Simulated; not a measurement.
# TlSbS2: energies, forces and stress near the listed structure

A set of self-consistent runs on TlSbS2 under random distortions, further strains and shifts, distortions that keep the symmetry, to map its energy surface near the listed cell.

Computed with an electronic-structure code (DFT PBE, scalar-relativistic, plane waves, PAW, unless a step's input says otherwise).

### 1 The starting structure

The structure is tetragonal, space group P4/mmm (No. 123). The conventional cell has a = 4.123 Å, b = 4.123 Å, c = 5.827 Å, α = 90.00°, β = 90.00°, γ = 90.00°. Tl (site symmetry 4/mmm) is surrounded by 6 S at 2.91 to 2.92 Å. Sb (site symmetry 4/mmm) has 6 S at 2.91 to 2.92 Å as nearest neighbours. S (site symmetry 4/mmm) has 2 Tl at 2.91 Å and 4 Sb at 2.92 Å as nearest neighbours. S (site symmetry 4/mmm) has 2 Sb at 2.91 Å and 4 Tl at 2.92 Å as nearest neighbours.

Coordinates:

```cif
data_structure
_symmetry_space_group_name_H-M 'P 1'
_symmetry_Int_Tables_number 1
_cell_length_a 4.1227
_cell_length_b 4.1227
_cell_length_c 5.8268
_cell_angle_alpha 90.000
_cell_angle_beta 90.000
_cell_angle_gamma 90.000
_cell_volume 99.04
loop_
_atom_site_label
_atom_site_type_symbol
_atom_site_fract_x
_atom_site_fract_y
_atom_site_fract_z
_atom_site_occupancy
Tl1 Tl 0.00000 0.00000 0.00000 1
Sb1 Sb 0.50000 0.50000 0.50000 1
S1 S 0.00000 0.00000 0.50000 1
S2 S 0.50000 0.50000 0.00000 1
```

The structure comes from the Materials Project (structure only).

### 2 A distortion of lower symmetry

What differs from the listed cell: strain xx, yy, zz, yz, xz, xy = +5.0, +9.4, -1.8, +0.0, +0.0, +0.0 %; atoms moved by 0.03 Å root mean square, at most 0.05 Å.

File input.yaml:

```yaml
crystal:
  lattice:
    - [4.3278466018, 0.0, 0.0]
    - [0.0, 4.5111418882, 0.0]
    - [0.0, 0.0, 5.7218387102]
  atoms:
    - { symbol: Tl, position: [-0.0074209742, 0.0, 0.0] }
    - { symbol: Sb, position: [0.4973039474, 0.5, 0.5] }
    - { symbol: S, position: [0.0120688487, 0.0, 0.5] }
    - { symbol: S, position: [0.4980481781, 0.5, 0.0] }
basis:
  ecutwfc: 420
kpoints:
  mp_grid: { grid: [8, 8, 6] }
hamiltonian:
  xc: pbe
scf:
  occupations: { method: gaussian, width: 0.1 }
output:
  forces: true
  stress: true
  eigenvalues: true
```

Launch:

```console
> dft run input.yaml --threads 1 --pin off --max-ram 1331MiB --backend cpu --events-out ev --progress --plain --runs-dir out
```

Log, cut to the lines that bear on the results:

```text
Warning: RAYON_NUM_THREADS=1 ignored (pool sized by the plan → 1); use --threads N
[...]
Pseudopotentials: kind: paw
Pseudopotential: Tl, paw, valence charge 13, recommended cutoff 420 eV (normal), Tl.paw
Pseudopotential: Sb, paw, valence charge 15, recommended cutoff 420 eV (normal), Sb.paw
Pseudopotential: S, paw, valence charge 6, recommended cutoff 420 eV (normal), S.paw
Functional definition: PBE
[...]
Crystal: 4 atoms, lattice volume = 111.710 Å³
Basis set: ecut = 420 eV, 2187 PW (Γ), exchange–correlation on 60×64×80 points (8 copies of the dense FFT grid, shifted against one another)
Bands: 24, of which v1, the nominal top of the filled ones, is band 20 counted from 1 (19 counted from 0)
Symmetry: 4 space group operations
Space group: Pmm2 (ITA 25), of the structure as read, at distance tolerance 4.8e-5 Å
k-points: 100 of 384 (time reversal used)
[...]
SCF iter   1: F=—  HF=-19732.982746 eV  |F-HF|=—  |Δ(HF+E_count)|=         —  Δρ=3.19e-3  dr2=3.19e-2  ethr=1.77e-3  ⟨swp⟩=6.4  Hψ=11111  notcnv=0
[...]
SCF iter   8: F=-19732.973971 eV  HF=-19732.973971 eV  |F-HF|=5.44e-9  |Δ(HF+E_count)|=   4.34e-8  Δρ=2.08e-6  dr2=7.25e-9  ethr=2.50e-10  ⟨swp⟩=4.0  Hψ=7957  notcnv=0
[...]
SCF converged after 8 iterations
Free energy (F): -19732.973971 eV
[...]
E sigma→0 (E₀):  -19732.969062 eV
Entropy (-TS):   -0.009817 eV (-2.454 meV/atom)
Fermi energy:    6.808596 eV
[...]
--- Forces (eV/Å), atoms counted from 1 ---
  atom   1  Tl     0.01483185     0.00000000     0.00000000
  atom   2  Sb    -0.12194555     0.00000000     0.00000000
  atom   3  S      0.08541484     0.00000000     0.00000000
  atom   4  S      0.02169437     0.00000000     0.00000000
[...]
--- Stress (GPa, compression-positive) ---
       -4.925061       0.000000       0.000000
        0.000000      -5.636289       0.000000
        0.000000       0.000000      -2.523248
  P = ⅓ Tr σ = -4.3615 GPa (-43.615 kbar)
--- Band table (eV; the first three rows and the last of 100) ---
  k-point 0: bands = ["-22.9672", "-22.9548", "-22.9547", "-22.9466", "-22.9412", "-6.4593", "-5.4564", "-3.8254", "-3.7769", "-3.7721", "-3.7688", "-3.3531", "-1.1461", "1.7423", "2.7371", "3.1495", "3.4989", "4.2504", "4.9883", "5.1856", "9.1704", "9.2832", "10.5311", "11.1718"]
[...]
```

It took 54 s on 1 thread of an x86-64 CPU, shared host; peak memory 0.51 GiB.

### 3 A random distortion, cell strained

What differs from the listed cell: strain xx, yy, zz, yz, xz, xy = +2.6, +2.2, +2.5, +0.1, +0.0, +0.5 %; atoms moved by 0.25 Å root mean square, at most 0.33 Å.

File input.yaml:

```yaml
crystal:
  lattice:
    - [4.2312104903, 0.020613505, 0.0002473621]
    - [0.020613505, 4.2121636117, 0.0024323936]
    - [0.0003496067, 0.0034377996, 5.9733224918]
  atoms:
    - { symbol: Tl, position: [0.0047565904, 0.0460765891, 0.0464287388] }
    - { symbol: Sb, position: [0.5162223746, 0.5067383009, 0.5116719718] }
    - { symbol: S, position: [-0.0318504786, 0.0001600892, 0.4613834676] }
    - { symbol: S, position: [0.5108715136, 0.4470250207, -0.0194841781] }
basis:
  ecutwfc: 420
kpoints:
  mp_grid: { grid: [10, 10, 6] }
hamiltonian:
  xc: pbe
scf:
  occupations: { method: gaussian, width: 0.1 }
output:
  forces: true
  stress: true
  eigenvalues: true
  populations: true
```

Launch:

```console
> dft run input.yaml --threads 1 --pin off --max-ram 1331MiB --backend cpu --events-out ev --progress --plain --runs-dir out
```

Log, cut to the lines that bear on the results:

```text
Warning: RAYON_NUM_THREADS=1 ignored (pool sized by the plan → 1); use --threads N
[...]
Pseudopotentials: kind: paw
Pseudopotential: Tl, paw, valence charge 13, recommended cutoff 420 eV (normal), Tl.paw
Pseudopotential: Sb, paw, valence charge 15, recommended cutoff 420 eV (normal), Sb.paw
Pseudopotential: S, paw, valence charge 6, recommended cutoff 420 eV (normal), S.paw
Functional definition: PBE
[...]
Crystal: 4 atoms, lattice volume = 106.457 Å³
Basis set: ecut = 420 eV, 2073 PW (Γ), exchange–correlation on 60×60×80 points (8 copies of the dense FFT grid, shifted against one another)
Bands: 24, of which v1, the nominal top of the filled ones, is band 20 counted from 1 (19 counted from 0)
Symmetry: 1 space group operations
Space group: P1 (ITA 1), of the structure as read, at distance tolerance 4.7e-5 Å
k-points: 304 of 600 (time reversal used)
[...]
SCF converged after 8 iterations
Free energy (F): -19732.652273 eV
[...]
E sigma→0 (E₀):  -19732.648804 eV
Entropy (-TS):   -0.006939 eV (-1.735 meV/atom)
Fermi energy:    7.542001 eV
[...]
--- Forces (eV/Å), atoms counted from 1 ---
  atom   1  Tl     0.23612125    -0.69428883    -1.99666487
  atom   2  Sb     0.21739859    -0.08026551     0.54153876
  atom   3  S     -0.27113738    -0.19582200     2.25006074
  atom   4  S     -0.18238422     0.97038108    -0.79502790
[...]
--- Stress (GPa, compression-positive) ---
       -0.720631      -0.496880      -0.389519
       -0.496880      -1.316032      -0.463567
       -0.389518      -0.463567       2.288974
  P = ⅓ Tr σ = 0.0841 GPa (0.841 kbar)
--- Band table (eV; the first three rows and the last of 304) ---
[... band rows left out ...]
[...]
--- Löwdin populations: 4 sites ---
  site symbol       q [e]
     0     Tl     12.9578
     1     Sb     14.3989
     2      S      6.2766
     3      S      6.2413
  spilling = 0.003135 (of n_electrons = 40.000000)
```

It took 2.8 min on 1 thread of an x86-64 CPU, shared host; peak memory 0.82 GiB.

Site by site:

```
atom  Löwdin electrons
 Tl1             12.96
 Sb2             14.40
  S3              6.28
  S4              6.24
```

Sizes of the forces (eV/Å): Tl1 2.13, Sb2 0.59, S3 2.27, S4 1.27.

### 4 A change within the space group

What differs from the listed cell: strain xx, yy, zz, yz, xz, xy = +4.8, +4.8, +3.3, +0.0, +0.0, +0.0 %.

File input.yaml:

```yaml
crystal:
  lattice:
    - [4.3193126107, 0.0, 0.0]
    - [0.0, 4.3193126107, 0.0]
    - [0.0, 0.0, 6.0172564055]
  atoms:
    - { symbol: Tl, position: [0.0, 0.0, 0.0] }
    - { symbol: Sb, position: [0.5, 0.5, 0.5] }
    - { symbol: S, position: [0.0, 0.0, 0.5] }
    - { symbol: S, position: [0.5, 0.5, 0.0] }
basis:
  ecutwfc: 420
kpoints:
  mp_grid: { grid: [10, 10, 8] }
hamiltonian:
  xc: pbe
scf:
  occupations: { method: gaussian, width: 0.1 }
output:
  forces: true
  stress: true
  eigenvalues: true
```

Launch:

```console
> dft run input.yaml --threads 1 --pin off --max-ram 1331MiB --backend cpu --events-out ev --progress --plain --runs-dir out
```

Log, cut to the lines that bear on the results:

```text
Warning: RAYON_NUM_THREADS=1 ignored (pool sized by the plan → 1); use --threads N
[...]
Pseudopotentials: kind: paw
Pseudopotential: Tl, paw, valence charge 13, recommended cutoff 420 eV (normal), Tl.paw
Pseudopotential: Sb, paw, valence charge 15, recommended cutoff 420 eV (normal), Sb.paw
Pseudopotential: S, paw, valence charge 6, recommended cutoff 420 eV (normal), S.paw
Functional definition: PBE
[...]
Crystal: 4 atoms, lattice volume = 112.261 Å³
Basis set: ecut = 420 eV, 2197 PW (Γ), exchange–correlation on 60×60×90 points (8 copies of the dense FFT grid, shifted against one another)
Bands: 24, of which v1, the nominal top of the filled ones, is band 20 counted from 1 (19 counted from 0)
Symmetry: 16 space group operations
Space group: P4/mmm (ITA 123), of the structure as read, at distance tolerance 4.8e-5 Å
k-points: 105 of 800
[...]
SCF iter   1: F=—  HF=-19733.025354 eV  |F-HF|=—  |Δ(HF+E_count)|=         —  Δρ=4.34e-3  dr2=8.34e-2  ethr=1.77e-3  ⟨swp⟩=6.3  Hψ=11513  notcnv=0
[...]
SCF iter   7: F=-19733.010303 eV  HF=-19733.010303 eV  |F-HF|=3.71e-10  |Δ(HF+E_count)|=   3.90e-7  Δρ=6.40e-6  dr2=2.64e-8  ethr=2.50e-10  ⟨swp⟩=3.7  Hψ=11801  notcnv=0
[...]
SCF converged after 7 iterations
Free energy (F): -19733.010303 eV
[...]
E sigma→0 (E₀):  -19733.006423 eV
Entropy (-TS):   -0.007760 eV (-1.940 meV/atom)
Fermi energy:    6.638264 eV
[...]
--- Forces (eV/Å), atoms counted from 1 ---
  atom   1  Tl    -0.00000000    -0.00000000     0.00000000
  atom   2  Sb     0.00000000     0.00000000     0.00000000
  atom   3  S     -0.00000000     0.00000000     0.00000000
  atom   4  S      0.00000000     0.00000000     0.00000000
[...]
--- Stress (GPa, compression-positive) ---
       -5.009527       0.000000       0.000000
        0.000000      -5.009527       0.000000
        0.000000       0.000000      -5.451222
  P = ⅓ Tr σ = -5.1568 GPa (-51.568 kbar)
--- Band table (eV; the first three rows and the last of 105) ---
[... band rows left out ...]
[...]
```

Wall time 37 s (1 thread of an x86-64 CPU, shared host); peak memory 0.53 GiB.

### 5 A change within the space group

Against the listed cell: strain xx, yy, zz, yz, xz, xy = -1.4, -1.4, -7.4, +0.0, +0.0, +0.0 %.

input.yaml: that of step 4 with these lines changed.

```diff
@@ -2,5 +2,5 @@
   lattice:
-    - [4.3193126107, 0.0, 0.0]
-    - [0.0, 4.3193126107, 0.0]
-    - [0.0, 0.0, 6.0172564055]
+    - [4.0660963153, 0.0, 0.0]
+    - [0.0, 4.0660963153, 0.0]
+    - [0.0, 0.0, 5.3971705843]
   atoms:
```

Launch:

```console
> dft run input.yaml --threads 1 --pin off --max-ram 1331MiB --backend cpu --events-out ev --progress --plain --runs-dir out
```

Log, cut to the lines that bear on the results:

```text
Warning: RAYON_NUM_THREADS=1 ignored (pool sized by the plan → 1); use --threads N
[...]
Pseudopotentials: kind: paw
Pseudopotential: Tl, paw, valence charge 13, recommended cutoff 420 eV (normal), Tl.paw
Pseudopotential: Sb, paw, valence charge 15, recommended cutoff 420 eV (normal), Sb.paw
Pseudopotential: S, paw, valence charge 6, recommended cutoff 420 eV (normal), S.paw
Functional definition: PBE
[...]
Crystal: 4 atoms, lattice volume = 89.232 Å³
Basis set: ecut = 420 eV, 1763 PW (Γ), exchange–correlation on 60×60×80 points (8 copies of the dense FFT grid, shifted against one another)
Bands: 24, of which v1, the nominal top of the filled ones, is band 20 counted from 1 (19 counted from 0)
Symmetry: 16 space group operations
Space group: P4/mmm (ITA 123), of the structure as read, at distance tolerance 4.5e-5 Å
k-points: 105 of 800
[...]
SCF iter   1: F=—  HF=-19733.003288 eV  |F-HF|=—  |Δ(HF+E_count)|=         —  Δρ=4.61e-3  dr2=6.69e-2  ethr=1.77e-3  ⟨swp⟩=6.1  Hψ=12224  notcnv=0
[...]
SCF iter   7: F=-19732.987626 eV  HF=-19732.987626 eV  |F-HF|=4.99e-9  |Δ(HF+E_count)|=   3.47e-7  Δρ=7.06e-6  dr2=5.54e-8  ethr=2.50e-10  ⟨swp⟩=3.3  Hψ=11569  notcnv=0
[...]
SCF converged after 7 iterations
Free energy (F): -19732.987626 eV
[...]
E sigma→0 (E₀):  -19732.985408 eV
Entropy (-TS):   -0.004436 eV (-1.109 meV/atom)
Fermi energy:    10.217225 eV
[...]
--- Forces (eV/Å), atoms counted from 1 ---
  atom   1  Tl     0.00000000     0.00000000     0.00000000
  atom   2  Sb     0.00000000    -0.00000000     0.00000000
  atom   3  S     -0.00000000     0.00000000     0.00000000
  atom   4  S      0.00000000     0.00000000     0.00000000
[...]
--- Stress (GPa, compression-positive) ---
        5.089563       0.000000       0.000000
        0.000000       5.089563       0.000000
        0.000000       0.000000      12.941811
  P = ⅓ Tr σ = 7.7070 GPa (77.070 kbar)
--- Band table (eV; the first three rows and the last of 105) ---
[... band rows left out ...]
[...]
```

Wall time 26 s (1 thread of an x86-64 CPU, shared host); peak memory 0.49 GiB.

### 6 Summary of results

| step | case | energy (meV/atom) | pressure (GPa) | largest force (eV/Å) | gap on the mesh (eV) |
| --- | --- | --- | --- | --- | --- |
| 2 | a distortion of lower symmetry | +0.0 | -4.4 | 0.12 | 0.00 |
| 3 | a random distortion, cell strained | +80.1* | 0.1 | 2.27 | 0.00 |
| 4 | a change within the space group | -9.3* | -5.2 | 0.00 | 0.00 |
| 5 | a change within the space group | -4.1* | 7.7 | 0.00 | 0.00 |

Energies are counted from step 2, with the smearing taken to zero; a star marks another k mesh, which can shift energies by itself, so starred rows don't rank against the others. A gap of 0.00 means none on the mesh at this level.

In words: Among the distorted cells of the listed formula and level the largest force, 2.27 eV/Å, acts on S3 in step 3. The pressure is 7.7 GPa in the smallest cell and -5.2 GPa in the largest; between them shape and moved atoms count too. The distorted cells of the listed formula and level show no gap on the mesh. Spin-orbit coupling is left out for Sb, Tl.
